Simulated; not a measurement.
# MnSiSe3: what a guessed cell relaxes into, part 3 of 3

Where does this trial cell of MnSiSe3 go when cell and atoms are let free?

DFT PBE, scalar-relativistic, plane waves, PAW. Earlier steps stand in the parts before.

### Step 5. Changed: hubbard.sites [{species: Mn, l: d, u_eff: 2.0}], hubbard.double_counting fll, lower_state_search standard

File input.yaml:

```yaml
crystal:
  lattice:
    - [4.8247219076, 0.0, 0.0]
    - [0.0, 4.8247219076, 0.0]
    - [0.0, 0.0, 4.8247219076]
  atoms:
    - { symbol: Mn, position: [0.0, 0.0, 0.0], spin: 3.5 }
    - { symbol: Si, position: [0.5, 0.5, 0.5], spin: 0.19 }
    - { symbol: Se, position: [0.0, 0.0, 0.5] }
    - { symbol: Se, position: [0.0, 0.5, 0.0] }
    - { symbol: Se, position: [0.5, 0.0, 0.0] }
basis:
  ecutwfc: 420
kpoints:
  mp_grid: { grid: [8, 8, 8] }
hamiltonian:
  xc: pbe
  hubbard: { sites: [{ species: Mn, l: d, u_eff: 2.0 }], double_counting: fll }
scf:
  occupations: { method: gaussian, width: 0.1 }
  lower_state_search: standard
output:
  forces: true
  eigenvalues: true
  stress: true
magnetization:
  spin_polarized: true
```

Started as:

```console
$ dft run input.yaml --threads 1 --pin off --max-ram 2560MiB --backend cpu --events-out ev --progress --plain --runs-dir out
```

The program printed:

```text
Warning: RAYON_NUM_THREADS=1 ignored (pool sized by the plan → 1); use --threads N
Mn: projections on atomic orbitals take those of the free atom [Ne] 3s2 3p6 3d5 4s2, of charge +0.00 (hamiltonian.pseudopotentials.projection_atoms); the dataset's partial waves leave at most 9.0e-7 of an orbital's norm unspanned inside its sphere
Si: projections on atomic orbitals take those of the free atom [Ne] 3s2 3p2, of charge +0.00 (hamiltonian.pseudopotentials.projection_atoms); the dataset's partial waves leave at most 6.1e-8 of an orbital's norm unspanned inside its sphere
Se: projections on atomic orbitals take those of the free atom [Ar] 3d10 4s2 4p4, of charge +0.00 (hamiltonian.pseudopotentials.projection_atoms); the dataset's partial waves leave at most 2.3e-6 of an orbital's norm unspanned inside its sphere
Engine: dft, x86_64-unknown-linux-gnu
Pseudopotentials: kind: paw
Pseudopotential: Mn, paw, valence charge 15, recommended cutoff 420 eV (normal), Mn.paw
Pseudopotential: Si, paw, valence charge 4, recommended cutoff 420 eV (normal), Si.paw
Pseudopotential: Se, paw, valence charge 16, recommended cutoff 420 eV (normal), Se.paw
Functional definition: PBE
  parameter kappa = 0.804
  parameter beta = 0.06672455060314922
  exchange = pbe_x(kappa = kappa, mu = beta*pi^2/3)
  correlation = pbe_c(beta = beta)
Crystal: 5 atoms, lattice volume = 112.310 Å³
Basis set: ecut = 420 eV, 2109 PW (Γ), exchange–correlation on 72×72×72 points (8 copies of the dense FFT grid, shifted against one another)
Bands: 43, of which v1, the nominal top of the filled ones, is band 34 counted from 1 (33 counted from 0)
Symmetry: 48 space group operations
Space group: Pm-3m (ITA 221), of the structure as read, at distance tolerance 4.8e-5 Å
Magnetic group: BNS 221.92 (UNI 1594), of the structure as read, at distance tolerance 4.8e-5 Å
k-points: 35 of 512
Non-local potential: Mn, projectors of the file, l = 0: 3, l = 1: 2, l = 2: 3, l = 3: 1
Non-local potential: Si, projectors of the file, l = 0: 2, l = 1: 2, l = 2: 2
Non-local potential: Se, projectors of the file, l = 0: 2, l = 1: 2, l = 2: 3, l = 3: 1
PAW form: soft (Blöchl's): semilocal exchange-correlation on the pseudo side does not see the compensation charge
PAW one-centre angular grid: Mn, 590 points (default); XC on 64 Gauss nodes
PAW one-centre angular grid: Si, 110 points (default); XC on 64 Gauss nodes
PAW one-centre angular grid: Se, 590 points (default); XC on 64 Gauss nodes
Initial density: superposition of atomic densities (chi_scale 0.1, normalization cell, long waves kept (reshape's long-wave potential 0.01 eV rms))
Starting moments: Σ|m| = 3.69 μB on 2 of 5 sites
Initial wavefunctions: pseudopotential atomic-orbital guess
Functional: x = pbe(κ = 0.804, μ = 0.2195149727645171), c = pbe(β = 0.06672455060314922)
SCF iter   1: F=—  HF=-20946.615440 eV  |F-HF|=—  |Δ(HF+E_count)|=         —  Δρ=2.22e-1 (↑6.51e-2 ↓2.22e-1)  dr2=1.27e2  dr2_m=6.56e0  M=1.617 μB ∫|m|=1.645 μB  β_m=0.30  ethr=3.10e-3  ⟨swp⟩=6.6  Hψ=11364  notcnv=0  defer=14
preconditioner: auto → Kerker (q_TF=auto, 2.503 Å⁻¹)  [metal: Δε(μ)=0.008 eV  Ē_g=9.019 eV  σ=0.100 eV  W_gap=0.05  n_scr=26 (ndim 8)  ℏωp=18.9 eV  f_vac=0.000  D(μ)=7.26/eV (n_scr^D=80)]
spin=Collinear: Kerker preconditioning applied to the charge; magnetization (m = ρ↑ − ρ↓) channel mixes plain (no charge-response kernel on spin).
SCF iter   2: F=—  HF=-20943.071906 eV  |F-HF|=—  |Δ(HF+E_count)|=    3.54e0  Δρ=1.05e-1 (↑1.05e-1 ↓8.66e-2)  dr2=3.49e1  dr2_m=2.83e-1  M=3.000 μB ∫|m|=3.207 μB  β_m=1.00  ethr=3.10e-3  ⟨swp⟩=4.0  Hψ=7376  notcnv=0  defer=208
SCF iter   3: F=—  HF=-20939.402385 eV  |F-HF|=—  |Δ(HF+E_count)|=    3.67e0  Δρ=5.59e-2 (↑1.99e-2 ↓5.59e-2)  dr2=3.04e0  dr2_m=1.11e0  M=3.833 μB ∫|m|=4.044 μB  β_m=0.30  ethr=3.10e-3  ⟨swp⟩=3.4  Hψ=6923  notcnv=0  defer=194
SCF iter   4: F=—  HF=-20942.047851 eV  |F-HF|=—  |Δ(HF+E_count)|=    2.65e0  Δρ=1.40e-1 (↑8.67e-2 ↓1.40e-1)  dr2=6.33e1  dr2_m=9.10e-1  M=2.175 μB ∫|m|=2.306 μB  β_m=0.30  ethr=3.10e-3  ⟨swp⟩=3.8  Hψ=7448  notcnv=0  defer=196
SCF iter   5: F=—  HF=-20938.572458 eV  |F-HF|=—  |Δ(HF+E_count)|=    3.48e0  Δρ=5.25e-2 (↑2.04e-2 ↓5.25e-2)  dr2=1.39e0  dr2_m=1.35e0  M=3.779 μB ∫|m|=4.030 μB  β_m=1.00  ethr=3.10e-3  ⟨swp⟩=3.9  Hψ=7082  notcnv=0  defer=194
SCF iter   6: F=—  HF=-20938.520691 eV  |F-HF|=—  |Δ(HF+E_count)|=   5.18e-2  Δρ=1.18e-2 (↑3.74e-3 ↓1.18e-2)  dr2=1.47e-1  dr2_m=5.06e-2  M=3.884 μB ∫|m|=4.198 μB  β_m=0.30  ethr=2.08e-3  ⟨swp⟩=2.5  Hψ=3947  notcnv=0  defer=190
SCF iter   7: F=—  HF=-20938.738079 eV  |F-HF|=—  |Δ(HF+E_count)|=   2.17e-1  Δρ=1.47e-2 (↑2.63e-3 ↓1.47e-2)  dr2=3.81e-1  dr2_m=4.01e-2  M=3.872 μB ∫|m|=4.236 μB  β_m=0.30  ethr=2.20e-4  ⟨swp⟩=2.4  Hψ=4136  notcnv=0  defer=192
Mixer restart at iter 7: flushing history
spin-set hold released at iteration 7 (site moments contracting): the magnetisation degrees of freedom join the quasi-Newton model from the next iteration; the mixer history was flushed
SCF iter   8: F=—  HF=-20938.799505 eV  |F-HF|=—  |Δ(HF+E_count)|=   6.14e-2  Δρ=8.59e-3 (↑8.59e-3 ↓6.92e-3)  dr2=6.19e-3  dr2_m=5.90e-2  M=3.932 μB ∫|m|=4.279 μB  β_m=0.46  ethr=2.20e-4  ⟨swp⟩=2.4  Hψ=5025  notcnv=0  defer=191
SCF iter   9: F=—  HF=-20938.883207 eV  |F-HF|=—  |Δ(HF+E_count)|=   8.37e-2  Δρ=6.56e-3 (↑5.32e-3 ↓6.56e-3)  dr2=9.99e-3  dr2_m=3.50e-2  M=3.939 μB ∫|m|=4.323 μB  β_m=0.46  ethr=9.24e-6  ⟨swp⟩=2.1  Hψ=5911  notcnv=0  defer=191
SCF iter  10: F=—  HF=-20938.928730 eV  |F-HF|=—  |Δ(HF+E_count)|=   4.55e-2  Δρ=3.01e-3 (↑3.01e-3 ↓2.48e-3)  dr2=8.31e-4  dr2_m=7.48e-3  M=3.956 μB ∫|m|=4.383 μB  β_m=0.78  ethr=9.24e-6  ⟨swp⟩=2.0  Hψ=5585  notcnv=0  defer=191
SCF iter  11: F=—  HF=-20938.934349 eV  |F-HF|=—  |Δ(HF+E_count)|=   5.62e-3  Δρ=1.85e-4 (↑1.10e-4 ↓1.85e-4)  dr2=7.69e-5  dr2_m=1.38e-5  M=3.957 μB ∫|m|=4.422 μB  β_m=0.89  ethr=1.24e-6  ⟨swp⟩=2.0  Hψ=5559  notcnv=0  defer=191
SCF iter  12: F=—  HF=-20938.934382 eV  |F-HF|=—  |Δ(HF+E_count)|=   3.34e-5  Δρ=7.43e-5 (↑4.60e-5 ↓7.43e-5)  dr2=1.72e-5  dr2_m=1.52e-6  M=3.957 μB ∫|m|=4.425 μB  β_m=0.94  ethr=1.15e-7  ⟨swp⟩=2.1  Hψ=3676  notcnv=0  defer=194
SCF iter  13: F=—  HF=-20938.934385 eV  |F-HF|=—  |Δ(HF+E_count)|=   3.25e-6  Δρ=2.56e-5 (↑2.56e-5 ↓1.25e-5)  dr2=1.90e-6  dr2_m=1.30e-7  M=3.956 μB ∫|m|=4.427 μB  β_m=0.78  ethr=2.56e-8  ⟨swp⟩=2.0  Hψ=4945  notcnv=0  defer=194
SCF iter  14: F=—  HF=-20938.934385 eV  |F-HF|=—  |Δ(HF+E_count)|=   6.06e-7  Δρ=8.04e-6 (↑8.04e-6 ↓5.47e-6)  dr2=1.26e-7  dr2_m=3.05e-8  M=3.956 μB ∫|m|=4.427 μB  β_m=0.89  ethr=2.83e-9  ⟨swp⟩=2.0  Hψ=4967  notcnv=0  defer=194
iter 15 met the thresholds in force, and the SCF goes on: an eigenvalue changes by 1.13 meV, over its tolerance of 0.50 meV (output.eigenvalues, Limitations)
SCF iter  15: F=-20938.934385 eV  HF=-20938.934385 eV  |F-HF|=3.26e-8  |Δ(HF+E_count)|=   1.12e-7  Δρ=3.19e-6 (↑3.19e-6 ↓2.82e-6)  dr2=3.79e-8  dr2_m=5.06e-10  M=3.956 μB ∫|m|=4.427 μB  β_m=0.94  ethr=1.49e-10  ⟨swp⟩=11.4  Hψ=14020  notcnv=0
SCF iter  16: F=-20938.934385 eV  HF=-20938.934385 eV  |F-HF|=6.95e-10  |Δ(HF+E_count)|=   3.71e-9  Δρ=5.62e-7 (↑5.62e-7 ↓3.52e-7)  dr2=7.22e-10  dr2_m=5.31e-11  M=3.956 μB ∫|m|=4.427 μB  ethr=5.66e-11  ⟨swp⟩=2.3  Hψ=8685  notcnv=0
SCF 1 converged in 16 iterations: F = -20938.934385 eV  dr2 = 7.22e-10
SCF converged after 16 iterations
an eigenvalue changed by more than its tolerance at an iteration that met the thresholds in force, so the SCF went on 1 time: the last check found none over its tolerance
Magnetization: 3.9563 μB (35.4781 up, 31.5219 down)
Absolute magnetization: 4.4246 μB (∫|ρ↑−ρ↓|, with the PAW one-centre terms)
Spin contamination: 0.2287 ħ² per cell (⟨S²⟩ above its minimum at these occupations)
Per-site moments (μB) at R_I (Å): [(3.586255660617549, 0.9950988934425), (0.1531373353117182, 1.4072823510088428), (-0.03962517782814611, 0.9950988934425), (-0.03962517782814601, 0.9950988934425), (-0.03962517782814527, 0.9950988934425)]
Free energy (F): -20938.934385 eV
Harris-Foulkes:  -20938.934385 eV  (|F-HF|=6.95e-10)
Internal energy: -20938.923414 eV  (E = F + TS)
E sigma→0 (E₀):  -20938.928899 eV
Entropy (-TS):   -0.010971 eV (-2.194 meV/atom)
Fermi energy:    8.212479 eV
--- Per-component energies (eV) ---
  E_band       = -1468.667638
  E_kinetic    = 689.948608
  E_local      = -11086.670738  (includes V_loc(G=0)·N_el)
  E_nonlocal   = -1513.375706
  E_hartree    = 5286.724746
  E_xc         = -477.201499
  E_vxc        = -480.875455  (∫ρ·V_xc dr)
  E_hubbard    = 0.967736  (on-site DFT+U / exact-exchange correction)
  E_vhub       = -3.589925  (the Hubbard potential's part of the band-sum identity)
  E_paw        = -7548.397413  (= ΣΔE_a)
  E_vpaw       = 352.448279  (= ΣTr[D̂ρ^β])
  E_aug_tail   = -0.001555  (compensation charges beyond the density's cutoff)
  E_ewald      = -6290.917593
  E_smearing   = -0.010971  (= −TS)
  E_closure    = -0.000000  (closes the sum)
  Σ components = -20938.934385   (vs F -20938.934385, Δ=0.00e0)
--- Forces (eV/Å), atoms counted from 1 ---
  atom   1  Mn    -0.00000000     0.00000000     0.00000000
  atom   2  Si    -0.00000000     0.00000000     0.00000000
  atom   3  Se     0.00000000    -0.00000000     0.00000000
  atom   4  Se     0.00000000    -0.00000000    -0.00000000
  atom   5  Se    -0.00000000    -0.00000000     0.00000000
  max |Σ_I F_I| component: 4.60e-30 eV/Å
--- Stress (GPa, compression-positive) ---
        2.008669       0.000000       0.000000
       -0.000000       2.008669       0.000000
        0.000000       0.000000       2.008669
  P = ⅓ Tr σ = 2.0087 GPa (20.087 kbar)
--- Band table (eV; the first three rows and the last of 70) ---
  k-point 0 ↑: bands = ["-73.2593", "-42.0169", "-42.0169", "-42.0169", "-39.1990", "-39.1978", "-39.1978", "-39.1868", "-39.1868", "-39.1868", "-39.1831", "-39.1831", "-39.1827", "-39.1827", "-39.1827", "-39.1825", "-39.1825", "-39.1825", "-39.1813", "-5.8447", "-3.8426", "-3.8426", "1.7385", "3.5701", "3.5701", "3.5701", "4.2594", "4.2594", "4.2594", "5.5920", "5.5920", "7.3861", "7.3861", "7.3861", "7.5127", "7.5127", "7.5127", "10.9314", "10.9314", "10.9314", "11.6601", "13.0541", "13.0541"]
  k-point 1 ↑: bands = ["-73.2593", "-42.0177", "-42.0170", "-42.0170", "-39.1988", "-39.1978", "-39.1971", "-39.1868", "-39.1866", "-39.1866", "-39.1832", "-39.1831", "-39.1827", "-39.1827", "-39.1827", "-39.1827", "-39.1827", "-39.1825", "-39.1813", "-5.7818", "-3.8955", "-3.8372", "1.6085", "3.5682", "3.5943", "3.5943", "4.2599", "4.2599", "4.2609", "5.5933", "5.6653", "7.2504", "7.3269", "7.3269", "7.4963", "7.5150", "7.5150", "10.5984", "10.7715", "10.7715", "12.0555", "13.3597", "13.4081"]
  k-point 2 ↑: bands = ["-73.2593", "-42.0195", "-42.0170", "-42.0170", "-39.1987", "-39.1978", "-39.1950", "-39.1868", "-39.1861", "-39.1861", "-39.1831", "-39.1831", "-39.1831", "-39.1829", "-39.1828", "-39.1827", "-39.1827", "-39.1825", "-39.1815", "-5.6067", "-4.0514", "-3.8241", "1.4012", "3.3490", "3.6499", "3.6499", "4.2646", "4.2726", "4.2726", "5.5973", "6.0543", "6.9590", "7.0704", "7.0704", "7.4815", "7.6474", "7.6474", "9.8474", "10.4343", "10.4343", "13.0060", "14.2600", "14.3235"]
  k-point 34 ↓: bands = ["-69.1950", "-39.2313", "-39.2313", "-39.2313", "-39.1994", "-39.1994", "-39.1994", "-39.1985", "-39.1985", "-39.1985", "-39.1750", "-39.1742", "-39.1742", "-39.1742", "-39.1741", "-39.1741", "-38.0209", "-38.0209", "-38.0209", "-4.2253", "-4.2253", "-4.2253", "1.6649", "1.7528", "3.5215", "3.5215", "3.5215", "5.2948", "5.2948", "9.0827", "9.0827", "9.0827", "9.8508", "9.8508", "9.8508", "11.9077", "11.9077", "11.9077", "13.3538", "13.3538", "14.3946", "14.3946", "14.3946"]
Occupation matrices written to <dir>
```

Run time: 84 s. Hardware: 1 thread of Intel Xeon at 2.50GHz (Skylake/Cascade Lake), shared host; peak memory 0.69 GiB.

| run | ending | energy change | pressure (GPa) | gap (eV) | abs. moment (μB) | force (eV/Å) | cycles | time |
| --- | --- | --- | --- | --- | --- | --- | --- | --- |
| step 4 | converged | 0 | 0.0 | 0.00 | 4.11 | 0.00 | - | 2.9 min |
| variant | converged | +218.1 meV/atom (Hubbard term changed: no physical gain or loss) | 2.0 | 0.00 | 4.42 | 0.00 | 16 | 84 s |

Changing the Hubbard U, double counting of the Hubbard term and search for lower states moves the energy by +218.1 meV/atom, and the pressure goes from 0.0 to 2.0 GPa and the absolute moment goes from 4.11 to 4.42 μB. The U term adds an energy of its own, so the shift says nothing about which run is better.

### Step 6. Results

The summary covers parts 1 to 3. Changes of volume or cell count from the first structure of part 1.

| quantity | value |
| --- | --- |
| symmetry at the end (tolerance 0.05 Å) | space group Pm-3m (No. 221) |
| conventional cell | a = 4.825 Å, b = 4.825 Å, c = 4.825 Å, α = 90.00°, β = 90.00°, γ = 90.00° |
| volume | 22.46 Å³/atom |
| energy over the elements | +0.38 eV/atom |
| gap on the mesh | none (metal) |
| total moment | 3.87 μB/cell |

In words: The space group Pm-3m (No. 221) is kept, and the volume per atom grows by 8.2 % from the first guess. With a positive formation energy it can't be a ground state. No finished test with a distortion of lower symmetry is shown, so the end may be a saddle point. Without a U such compounds often come out metallic though many are antiferromagnetic insulators. Other magnetic orders were not searched.
